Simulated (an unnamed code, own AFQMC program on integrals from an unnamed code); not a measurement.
# The rhenium atom (sextet): quantum Monte Carlo beside coupled cluster, def2-TZVPP

How near does AFQMC come to the top of the ladder for the rhenium atom (sextet)?

Program: unnamed code, Gaussian basis, and an in-house AFQMC program on its integrals; all values are calculated. Level of theory: def2-TZVPP, frozen cores. These are calculated values, not measurements.

The runs, in order: PBE (unrestricted); r2SCAN (unrestricted); CCSD(T) on UHF; PBE0 (unrestricted); B3LYP (unrestricted); wB97M-V (unrestricted); B2PLYP (unrestricted); CCSDT(Q) on UHF; Phaseless AFQMC, CISD trial on UHF; Phaseless AFQMC, single-determinant trial on UHF; Free-projection AFQMC, CISD trial on UHF.

## (1) The atom

A free atom, in its lowest state of this spin that the program finds. No spin-orbit coupling is included. Elements past krypton take def2 core potentials.

1 atom, charge 0, spin multiplicity 6.

## (2) PBE (unrestricted)

Contents of in.yaml:

```yaml
crystal:
  periodic: [false, false, false]
  atoms:
    - {symbol: Re, position_ang: [0.000000, 0.000000, 0.000000]}
basis:
  gaussian: {orbitals: def2-TZVPP}
magnetization: {spin_polarized: true, initial_magnetization: 5}
hamiltonian: {xc: {name: PBE}}
output: {orbitals: {seedname: orbitals}}
```

On the command line:

```bash
> dft run in.yaml --threads 1 --pin off --events-out ev --progress --plain --max-ram 8192MiB --backend cpu
```

The program printed:

```text
Functional definition: PBE
  name "PBE"
  cite "Perdew, Burke & Ernzerhof, Phys. Rev. Lett. 77, 3865 (1996) doi:10.1103/PhysRevLett.77.3865"
  parent pbe
  parameter kappa = 0.804
  parameter beta = 0.06672455060314922
  exchange = pbe_x(kappa = kappa, mu = beta*pi^2/3)
  correlation = pbe_c(beta = beta)
340 factors; their error is unknown
mean field evaluation 1: about -2125.1872 eV, gradient 1.9e1 eV
mean field evaluation 2: about -2121.9529 eV, gradient 3.5e1 eV
mean field evaluation 4: about -2128.0359 eV, gradient 2.6e0 eV
mean field evaluation 8: about -2128.0679 eV, gradient 2.7e-2 eV
mean field evaluation 16: about -2125.1872 eV, gradient 1.9e1 eV
mean field evaluation 32: about -2128.0679 eV, gradient 1.6e-2 eV
mean field evaluation 64: about -2127.9588 eV, gradient 1.3e0 eV
mean field -2128.06794196 eV, -78.2050544109 hartree, gradient 1.1e-5 eV, S^2 8.763660; 8 other end points of the search recorded, 0 dependent functions left out
reference -2128.06796683 eV, -78.2050553246 hartree; 10, 5 occupied and 46, 51 virtual orbitals, 340 factors
Total energy: -2128.06796683 eV, -78.2050553246 hartree
```

Wall time 3.6 s (1 thread of AMD EPYC 7R13 (Zen 3), shared host); peak memory 1.6 GiB.

From the report: ⟨S²⟩ of the determinant 8.764 (pure sextet: 8.75).

## (3) r2SCAN (unrestricted)

Edit in.yaml of step 2 so:

```diff
@@ -7,3 +7,2 @@
 magnetization: {spin_polarized: true, initial_magnetization: 5}
-hamiltonian: {xc: {name: PBE}}
-output: {orbitals: {seedname: orbitals}}
+hamiltonian: {xc: {name: r2SCAN}}
```

The command is unchanged.

The program printed:

```text
Functional definition: r2SCAN
  name "r2SCAN"
  cite "Furness, Kaplan, Ning, Perdew & Sun, J. Phys. Chem. Lett. 11, 8208 (2020) doi:10.1021/acs.jpclett.0c02405"
  cite "Furness, Kaplan, Ning, Perdew & Sun, J. Phys. Chem. Lett. 11, 9248 (2020) doi:10.1021/acs.jpclett.0c03077"
  parent r2scan
  parameter k0 = 0.174
  parameter k1 = 0.065
  parameter a1 = 4.9479
  exchange = r2scan_x(k0 = k0, k1 = k1, a1 = a1)
  correlation = r2scan_c
340 factors; their error is unknown
mean field evaluation 1: about -2125.5719 eV, gradient 1.8e1 eV
mean field evaluation 2: about -2123.9165 eV, gradient 3.0e1 eV
mean field evaluation 4: about -2128.2836 eV, gradient 2.9e0 eV
mean field evaluation 8: about -2128.3431 eV, gradient 7.7e-2 eV
mean field evaluation 16: about -2128.3433 eV, gradient 9.4e-5 eV
mean field evaluation 32: about -2128.3289 eV, gradient 9.6e-1 eV
mean field -2128.34330775 eV, -78.2151739170 hartree, gradient 1.9e-5 eV, S^2 8.792108; 6 other end points of the search recorded, 0 dependent functions left out
reference -2128.34332384 eV, -78.2151745083 hartree; 10, 5 occupied and 46, 51 virtual orbitals, 340 factors
Total energy: -2128.34332384 eV, -78.2151745083 hartree
```

Run time: 4.6 s. Hardware: 1 thread of AMD EPYC 7R13 (Zen 3), shared host; peak memory 1.6 GiB.

From the report: ⟨S²⟩ of the determinant 8.792 (pure sextet: 8.75).

## (4) CCSD(T) on UHF

Edit in.yaml of step 3 so:

```diff
@@ -7,2 +7,2 @@
 magnetization: {spin_polarized: true, initial_magnetization: 5}
-hamiltonian: {xc: {name: r2SCAN}}
+correlation: {method: ccsd_t, electrons: outside_noble_gas, hamiltonian_folder: ham}
```

On the command line:

```bash
> dft run in.yaml --threads 1 --pin off --events-out ev --progress --plain --max-ram 24576MiB --backend cuda --devices 0, --max-vram 18GiB
```

The program printed, shortened:

```text
Functional definition: HF
  name "HF"
  cite "Fock, Z. Phys. 61, 126 (1930) doi:10.1007/BF01340294"
  parent pbe
[...]
371 factors; integrals over basis functions are off by at most 2.6e-4 eV
[...]
mean field -2109.82244937 eV, -77.5345449253 hartree, gradient 9.8e-7 eV, S^2 8.798810; 4 other end points of the search recorded, 0 dependent functions left out
determinant -2109.82244937 eV, -77.5345449253 hartree, with singles and doubles -2113.40924096 eV, -77.6663570850 hartree
determinant -2108.01069291 eV, -77.4679641035 hartree, with singles and doubles -2111.65879984 eV, -77.6020295605 hartree
determinant -2108.00653880 eV, -77.4678114426 hartree, with singles and doubles -2111.65678600 eV, -77.6019555531 hartree
4 core orbitals not correlated: weight in the atoms' cores, before any rotation towards them, 1.000 or more for the frozen orbitals, at most 0.000 for the correlated occupied ones
reference -2109.82244937 eV, -77.5345449253 hartree; 6, 1 occupied and 46, 51 virtual orbitals, 371 factors
second order -3.32066757 eV of doubles, -0.00000000 eV of singles
cycle   1  -3.58685477 eV  change   -6.3e-5 eV  update   2.8e-4
[...]
cycle   6  -3.58693662 eV  change   -1.1e-6 eV  update   7.2e-7
perturbative correction -0.14733601 eV, -0.0054144984 hartree
Total energy: -2113.55672200 eV, -77.6717769132 hartree
```

It took 8.5 s on 1 × NVIDIA H100 80GB HBM3 with 1 thread of AMD EPYC 7R13 (Zen 3), shared host; peak host memory 1.6 GiB.

From the report: ⟨S²⟩ of the determinant 8.799 (pure sextet: 8.75); correlation -3.7343 eV; T1 0.023; largest double amplitude 0.09.

This run also writes the integrals to the folder ham.

## (5) PBE0 (unrestricted)

Contents of in.yaml:

```yaml
crystal:
  periodic: [false, false, false]
  atoms:
    - {symbol: Re, position_ang: [0.000000, 0.000000, 0.000000]}
basis:
  gaussian: {orbitals: def2-TZVPP}
magnetization: {spin_polarized: true, initial_magnetization: 5}
hamiltonian: {xc: {name: PBE0}}
output: {orbitals: {seedname: orbitals}}
```

On the command line:

```bash
> dft run in.yaml --threads 1 --pin off --events-out ev --progress --plain --max-ram 8192MiB --backend cpu
```

The program printed:

```text
Functional definition: PBE0
  name "PBE0"
  cite "Adamo & Barone, J. Chem. Phys. 110, 6158 (1999) doi:10.1063/1.478522"
  cite "Perdew, Burke & Ernzerhof, Phys. Rev. Lett. 77, 3865 (1996) doi:10.1103/PhysRevLett.77.3865"
  parent pbe
  parameter a = 0.25
  parameter kappa = 0.804
  parameter beta = 0.06672455060314922
  exchange = (1 - a)*pbe_x(kappa = kappa, mu = beta*pi^2/3) + a*exact_x
  correlation = pbe_c(beta = beta)
395 factors; their error is unknown
mean field evaluation 1: about -2126.9183 eV, gradient 5.0e0 eV
mean field evaluation 2: about -2126.9686 eV, gradient 3.3e0 eV
mean field evaluation 4: about -2127.0163 eV, gradient 9.6e-3 eV
mean field evaluation 8: about -2127.0216 eV, gradient 1.3e-3 eV
mean field evaluation 16: about -2127.0216 eV, gradient 4.9e-5 eV
mean field -2127.02162396 eV, -78.1666029333 hartree, gradient 4.9e-5 eV, S^2 8.766638; 2 other end points of the search recorded, 0 dependent functions left out
reference -2127.02164225 eV, -78.1666036056 hartree; 10, 5 occupied and 46, 51 virtual orbitals, 395 factors
Total energy: -2127.02164225 eV, -78.1666036056 hartree
```

Run time: 1.1 s. Hardware: 1 thread of AMD EPYC 7R13 (Zen 3), shared host; peak memory 1.6 GiB.

From the report: ⟨S²⟩ of the determinant 8.767 (pure sextet: 8.75).

## (6) B3LYP (unrestricted)

Edit in.yaml of step 5 so:

```diff
@@ -7,3 +7,2 @@
 magnetization: {spin_polarized: true, initial_magnetization: 5}
-hamiltonian: {xc: {name: PBE0}}
-output: {orbitals: {seedname: orbitals}}
+hamiltonian: {xc: {name: B3LYP}}
```

Same command.

The program printed, shortened:

```text
Functional definition: B3LYP
  name "B3LYP"
  cite "Stephens, Devlin, Chabalowski & Frisch, J. Phys. Chem. 98, 11623 (1994) doi:10.1021/j100096a001"
  cite "Becke, Phys. Rev. A 38, 3098 (1988) doi:10.1103/PhysRevA.38.3098"
  cite "Lee, Yang & Parr, Phys. Rev. B 37, 785 (1988) doi:10.1103/PhysRevB.37.785"
  cite "Vosko, Wilk & Nusair, Can. J. Phys. 58, 1200 (1980) doi:10.1139/p80-159"
[...]
388 factors; their error is unknown
[...]
mean field -2128.03600907 eV, -78.2038808988 hartree, gradient 2.0e-5 eV, S^2 8.761191; 2 other end points of the search recorded, 0 dependent functions left out
reference -2128.03615053 eV, -78.2038860973 hartree; 10, 5 occupied and 46, 51 virtual orbitals, 388 factors
Total energy: -2128.03615053 eV, -78.2038860973 hartree
```

Wall time 1 s (1 thread of AMD EPYC 7R13 (Zen 3), shared host); peak memory 1.6 GiB.

From the report: ⟨S²⟩ of the determinant 8.761 (pure sextet: 8.75).

## (7) wB97M-V (unrestricted)

Edit in.yaml of step 6 so:

```diff
@@ -7,2 +7,3 @@
 magnetization: {spin_polarized: true, initial_magnetization: 5}
-hamiltonian: {xc: {name: B3LYP}}
+hamiltonian: {xc: {name: wB97M-V}}
+output: {orbitals: {seedname: orbitals}}
```

Same command.

The program printed, shortened:

```text
Functional definition: wB97M-V
  name "wB97M-V"
  cite "Mardirossian & Head-Gordon, J. Chem. Phys. 144, 214110 (2016) doi:10.1063/1.4952647"
  cite "Becke, J. Chem. Phys. 107, 8554 (1997) doi:10.1063/1.475007"
  cite "Vydrov & Van Voorhis, J. Chem. Phys. 133, 244103 (2010) doi:10.1063/1.3521275"
  # Of w^i u^j: cxij and so on, Table III.
[...]
  gx(w, u) = 1 - cx + cx01*u + cx10*w
  gss(w, u) = css00 + css04*u^4 + css10*w + css20*w^2 + css43*w^4*u^3
  gos(w, u) = cos00 + cos10*w + (cos20 + cos21*u)*w^2 + (cos60 + cos61*u)*w^6
[...]
      + integral(e_c_pw_mod_opposite_spin*gos(b97_w_opposite, b97_u_opposite)) + vv10(b, c)
340 factors; their error is unknown
75 factors; integrals over basis functions are off by at most 2.4e-5 eV
[...]
mean field -2124.97007376 eV, -78.0912098541 hartree, gradient 2.5e-5 eV, S^2 8.763882; 0 other end points of the search recorded, 0 dependent functions left out
reference -2124.97010166 eV, -78.0912108794 hartree; 10, 5 occupied and 46, 51 virtual orbitals, 340 factors
Total energy: -2124.97010166 eV, -78.0912108794 hartree
```

It took 3 s on 1 thread of AMD EPYC 7R13 (Zen 3), shared host; peak memory 1.6 GiB.

From the report: ⟨S²⟩ of the determinant 8.764 (pure sextet: 8.75).

## (8) B2PLYP (unrestricted)

Edit in.yaml of step 7 so:

```diff
@@ -7,3 +7,3 @@
 magnetization: {spin_polarized: true, initial_magnetization: 5}
-hamiltonian: {xc: {name: wB97M-V}}
-output: {orbitals: {seedname: orbitals}}
+hamiltonian: {xc: {name: B2PLYP}}
+correlation: {electrons: outside_noble_gas}
```

The command is unchanged.

The program printed, shortened:

```text
Functional definition: B2PLYP
  name "B2PLYP"
  cite "Grimme, J. Chem. Phys. 124, 034108 (2006) doi:10.1063/1.2148954"
  cite "Becke, Phys. Rev. A 38, 3098 (1988) doi:10.1103/PhysRevA.38.3098"
  cite "Lee, Yang & Parr, Phys. Rev. B 37, 785 (1988) doi:10.1103/PhysRevB.37.785"
[...]
371 factors; integrals over basis functions are off by at most 2.6e-4 eV
[...]
mean field -2120.72317491 eV, -77.9351392001 hartree, gradient 9.2e-6 eV, S^2 8.768317; 0 other end points of the search recorded, 0 dependent functions left out
4 core orbitals not correlated: weight in the atoms' cores, before any rotation towards them, 1.000 or more for the frozen orbitals, at most 0.000 for the correlated occupied ones
reference -2120.72326191 eV, -77.9351423973 hartree; 6, 1 occupied and 46, 51 virtual orbitals, 371 factors
second order -4.14965860 eV of doubles, -0.00000000 eV of singles
Total energy: -2121.84366973 eV, -77.9763166253 hartree
```

Wall time 1.2 s (1 thread of AMD EPYC 7R13 (Zen 3), shared host); peak memory 1.6 GiB.

From the report: ⟨S²⟩ of the determinant 8.768 (pure sextet: 8.75).

(Continued in part 2 of 2.)
